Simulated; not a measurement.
# BGePH (quartet): one geometry, many settings

Aim: run BGePH (quartet) at one geometry under a spread of methods and options, and see what each costs and gives.

Program: an electronic-structure code, Gaussian basis. Level of theory: the settings change from run to run. These are calculated values, not measurements.

18 further runs of the same task are left out: 13 that didn't finish, 5 set aside as unsound or not needed.

## Step 1: The system

The geometry is a PBE0/def2-TZVP stationary point (not a proven minimum) of the parent state, kept for this charge and spin. No spin-orbit coupling is included. The filled d shell of Ge may be among the frozen orbitals whatever the setting's name suggests; the logs give the count.

4 atoms, charge 0, spin multiplicity 4.

Atoms are counted from 1 here; the program's logs count them from 0.

Bond lengths: B1–Ge2 2.043 Å, B1–P3 1.739 Å, Ge2–P3 2.391 Å, Ge2–H4 1.566 Å. Angles: Ge2–B1–P3 78.0°, B1–Ge2–P3 45.3°, B1–Ge2–H4 131.9°, P3–Ge2–H4 86.6°, B1–P3–Ge2 56.7°.

## Step 2: MP2 on UHF/cc-pVDZ

in.yaml

```yaml
crystal:
  periodic: [false, false, false]
  atoms:
    - {symbol: B, position_ang: [0.000000, -1.246974, -0.805916]}
    - {symbol: Ge, position_ang: [0.000000, 0.033178, 0.785825]}
    - {symbol: P, position_ang: [0.000000, 0.305475, -1.589983]}
    - {symbol: H, position_ang: [0.000000, 1.596606, 0.871290]}
basis:
  gaussian: {orbitals: cc-pVDZ}
magnetization: {spin_polarized: true, initial_magnetization: 3}
correlation: {method: mp2, electrons: outside_noble_gas}
```

Started as:

```sh
$ dft run in.yaml --threads 1 --pin off --events-out ev --progress --plain --max-ram 2393MiB
```

What it wrote:

```text
Functional definition: HF
  name "HF"
  cite "Fock, Z. Phys. 61, 126 (1930) doi:10.1007/BF01340294"
  parent pbe
  exchange = exact_x
  correlation = 0
696 factors; integrals over basis functions are off by at most 1.0e-3 eV
mean field evaluation 1: about -66425.7175 eV, gradient 8.8e0 eV
mean field evaluation 2: about -66425.7625 eV, gradient 8.8e0 eV
mean field evaluation 4: about -66427.2502 eV, gradient 2.6e0 eV
mean field evaluation 8: about -66427.4992 eV, gradient 5.2e-1 eV
mean field evaluation 16: about -66427.5251 eV, gradient 7.6e-6 eV
mean field evaluation 32: about -66427.5115 eV, gradient 2.9e-1 eV
mean field evaluation 64: about -66427.4879 eV, gradient 5.3e-1 eV
mean field -66427.52513380 eV, -2441.1665224734 hartree, gradient 7.6e-6 eV, S^2 3.839366; 10 other end points of the search recorded, 0 dependent functions left out
20 core orbitals not correlated: weight in the atoms' cores, before any rotation towards them, 0.999 or more for the frozen orbitals, at most 0.000 for the correlated occupied ones
reference -66427.52513380 eV, -2441.1665224734 hartree; 8, 5 occupied and 36, 39 virtual orbitals, 696 factors
second order -6.35316581 eV of doubles, -0.00000000 eV of singles
Total energy: -66433.87829961 eV, -2441.3999970106 hartree
```

Wall time 20 s (1 thread of Intel Xeon at 2.50GHz, shared host).

From the report: ⟨S²⟩ of the determinant 3.839 (pure quartet: 3.75).

## Step 3: CASSCF(3,4)/STO-3G

in.yaml: that of step 2 with these lines changed.

```diff
@@ -8,4 +8,4 @@
 basis:
-  gaussian: {orbitals: cc-pVDZ}
-magnetization: {spin_polarized: true, initial_magnetization: 3}
-correlation: {method: mp2, electrons: outside_noble_gas}
+  gaussian: {orbitals: STO-3G}
+magnetization: {spin_polarized: false, initial_magnetization: 3}
+correlation: {active_space: {window: {electrons: 3, orbitals: 4}}}
```

The command is unchanged.

What it wrote (excerpt; [...] marks lines left out):

```text
Functional definition: HF
  name "HF"
  cite "Fock, Z. Phys. 61, 126 (1930) doi:10.1007/BF01340294"
  parent pbe
[...]
353 factors; integrals over basis functions are off by at most 4.1e-5 eV
[...]
mean field -65671.64745127 eV, -2413.3885299928 hartree, gradient 1.3e-6 eV, S^2 3.750000; 12 other end points of the search recorded, 0 dependent functions left out
reference -65671.64745127 eV, -2413.3885299928 hartree; 28, 25 occupied and 5, 8 virtual orbitals, 353 factors
state -65671.64745127 eV, -2413.3885299928 hartree
Total energy: -65671.64745127 eV, -2413.3885299928 hartree
```

Wall time 20 s (1 thread of Intel Xeon at 2.50GHz, shared host).

From the report: 4 determinants; active occupations 1.00, 1.00, 1.00, 0.00. With so small a space the active step adds no correlation: the energy is the mean field's.

## Step 4: NEVPT2(3,6)/STO-3G

in.yaml: that of step 3 with these lines changed.

```diff
@@ -10,2 +10,5 @@
 magnetization: {spin_polarized: false, initial_magnetization: 3}
-correlation: {active_space: {window: {electrons: 3, orbitals: 4}}}
+hamiltonian: {pseudopotentials: {relativity: scalar}}
+correlation: {method: sc_nevpt2, electrons: outside_noble_gas, active_space: {window: {electrons: 3, orbitals: 6}}}
+scf: {lower_state_search: light}
+output: {forces: true}
```

The command is unchanged.

What it wrote (excerpt; [...] marks lines left out):

```text
Functional definition: HF
  name "HF"
  cite "Fock, Z. Phys. 61, 126 (1930) doi:10.1007/BF01340294"
  parent pbe
[...]
354 factors; integrals over basis functions are off by at most 4.1e-5 eV
[...]
mean field -66146.21032696 eV, -2430.8283940039 hartree, gradient 2.0e-6 eV, S^2 3.750000; 12 other end points of the search recorded, 0 dependent functions left out
reference -66146.21032696 eV, -2430.8283940039 hartree; 28, 25 occupied and 5, 8 virtual orbitals, 354 factors
state -66146.24233162 eV, -2430.8295701536 hartree
state -66146.24233162 eV, -2430.8295701536 hartree; corrected -66148.85845732 eV, -2430.9257109997 hartree
[...]
Total energy: -66148.85845732 eV, -2430.9257109997 hartree
Relativity: scalar
Atom 0 at     0.000000    -1.246974    -0.805916 Å, force    -0.000000     1.739734    -1.615545 eV/Å
Atom 1 at     0.000000     0.033178     0.785825 Å, force     0.000000     2.935190     0.800440 eV/Å
Atom 2 at     0.000000     0.305475    -1.589983 Å, force     0.000000    -2.506323     0.265326 eV/Å
Atom 3 at     0.000000     1.596606     0.871290 Å, force     0.000000    -2.168601     0.549779 eV/Å
Dipole moment:     0.000000    -0.006222     0.018082 e Å
```

Run time: 20 s. Hardware: 1 thread of Intel Xeon at 2.50GHz, shared host.

From the report: 12 determinants; active occupations 1.00, 1.00, 1.00, 0.00, 0.00, 0.00.

## Step 5: CCSD on UHF/STO-3G

in.yaml

```yaml
crystal:
  periodic: [false, false, false]
  atoms:
    - {symbol: B, position_ang: [0.000000, -1.246974, -0.805916]}
    - {symbol: Ge, position_ang: [0.000000, 0.033178, 0.785825]}
    - {symbol: P, position_ang: [0.000000, 0.305475, -1.589983]}
    - {symbol: H, position_ang: [0.000000, 1.596606, 0.871290]}
basis:
  gaussian: {orbitals: STO-3G}
magnetization: {spin_polarized: true, initial_magnetization: 3}
correlation: {method: ccsd, electrons: valence}
```

Same command.

What it wrote (excerpt; [...] marks lines left out):

```text
Functional definition: HF
  name "HF"
  cite "Fock, Z. Phys. 61, 126 (1930) doi:10.1007/BF01340294"
  parent pbe
[...]
353 factors; integrals over basis functions are off by at most 4.1e-5 eV
[...]
mean field -65671.82839502 eV, -2413.3951795530 hartree, gradient 2.3e-6 eV, S^2 3.825138; 16 other end points of the search recorded, 0 dependent functions left out
determinant -65671.82839502 eV, -2413.3951795530 hartree, with singles and doubles -65675.51447476 eV, -2413.5306404848 hartree
determinant -65671.46463667 eV, -2413.3818116801 hartree, with singles and doubles -65674.79331556 eV, -2413.5041383731 hartree
determinant -65669.69610986 eV, -2413.3168195185 hartree, with singles and doubles -65673.14326814 eV, -2413.4435002488 hartree
determinant -65669.55170043 eV, -2413.3115125698 hartree, with singles and doubles -65673.17559896 eV, -2413.4446883844 hartree
[...]
determinant -65668.62761007 eV, -2413.2775528756 hartree, with singles and doubles -65672.70906310 eV, -2413.4275435079 hartree
determinant -65668.59756327 eV, -2413.2764486762 hartree, with singles and doubles -65671.21938566 eV, -2413.3727988719 hartree
determinant -65668.55199807 eV, -2413.2747741858 hartree, with singles and doubles -65672.42956871 eV, -2413.4172722786 hartree
15 core orbitals not correlated: weight in the atoms' cores, before any rotation towards them, 1.000 or more for the frozen orbitals, at most 0.000 for the correlated occupied ones
reference -65671.82839502 eV, -2413.3951795530 hartree; 13, 10 occupied and 5, 8 virtual orbitals, 353 factors
second order -2.77736162 eV of doubles, -0.00000000 eV of singles
cycle   1  -3.68665507 eV  change   -5.8e-4 eV  update   5.2e-3
[...]
cycle  12  -3.69429176 eV  change    1.2e-6 eV  update   1.1e-5
WARN: the results are in doubt because among natural orbitals full CI differs from the method by -0.094 eV
Total energy: -65675.52268678 eV, -2413.5309422709 hartree
In doubt: among natural orbitals full CI differs from the method by -0.094 eV
```

Run time: 22 s. Hardware: 1 thread of Intel Xeon at 2.50GHz, shared host.

From the report: ⟨S²⟩ of the determinant 3.825 (pure quartet: 3.75); correlation -3.6943 eV; T1 0.034; largest double amplitude 0.12. Mind the lines of doubt at the end of the log.

## Step 6: All runs side by side

Where basis and cores are those of an earlier UCCSDT(Q)/cc-pVDZ run (-66435.4077 eV), and the state is the same kind, the miss against it is given. † marks a result that the program doubts.

```tsv
level	correlated	functions	energy (eV)	from UCCSDT(Q) (meV)	time
MP2 on UHF/cc-pVDZ	outside noble gas	64	-66433.8783	1529.4	20 s
CASSCF(3,4)/STO-3G		33	-65671.6475		20 s
NEVPT2(3,6)/STO-3G (relativity set)	outside noble gas	33	-66148.8585		20 s
CCSD on UHF/STO-3G †	valence	33	-65675.5227		22 s
```

## Step 7: Summary of results

```
quantity                                      value
    runs                                          4
quickest  NEVPT2(3,6)/STO-3G (relativity set), 20 s
 slowest                 CCSD on UHF/STO-3G †, 22 s
```

**Reading.** Total energies in different bases, with other cores or another treatment of relativity can't be set against each other. The times lie within a factor of two.
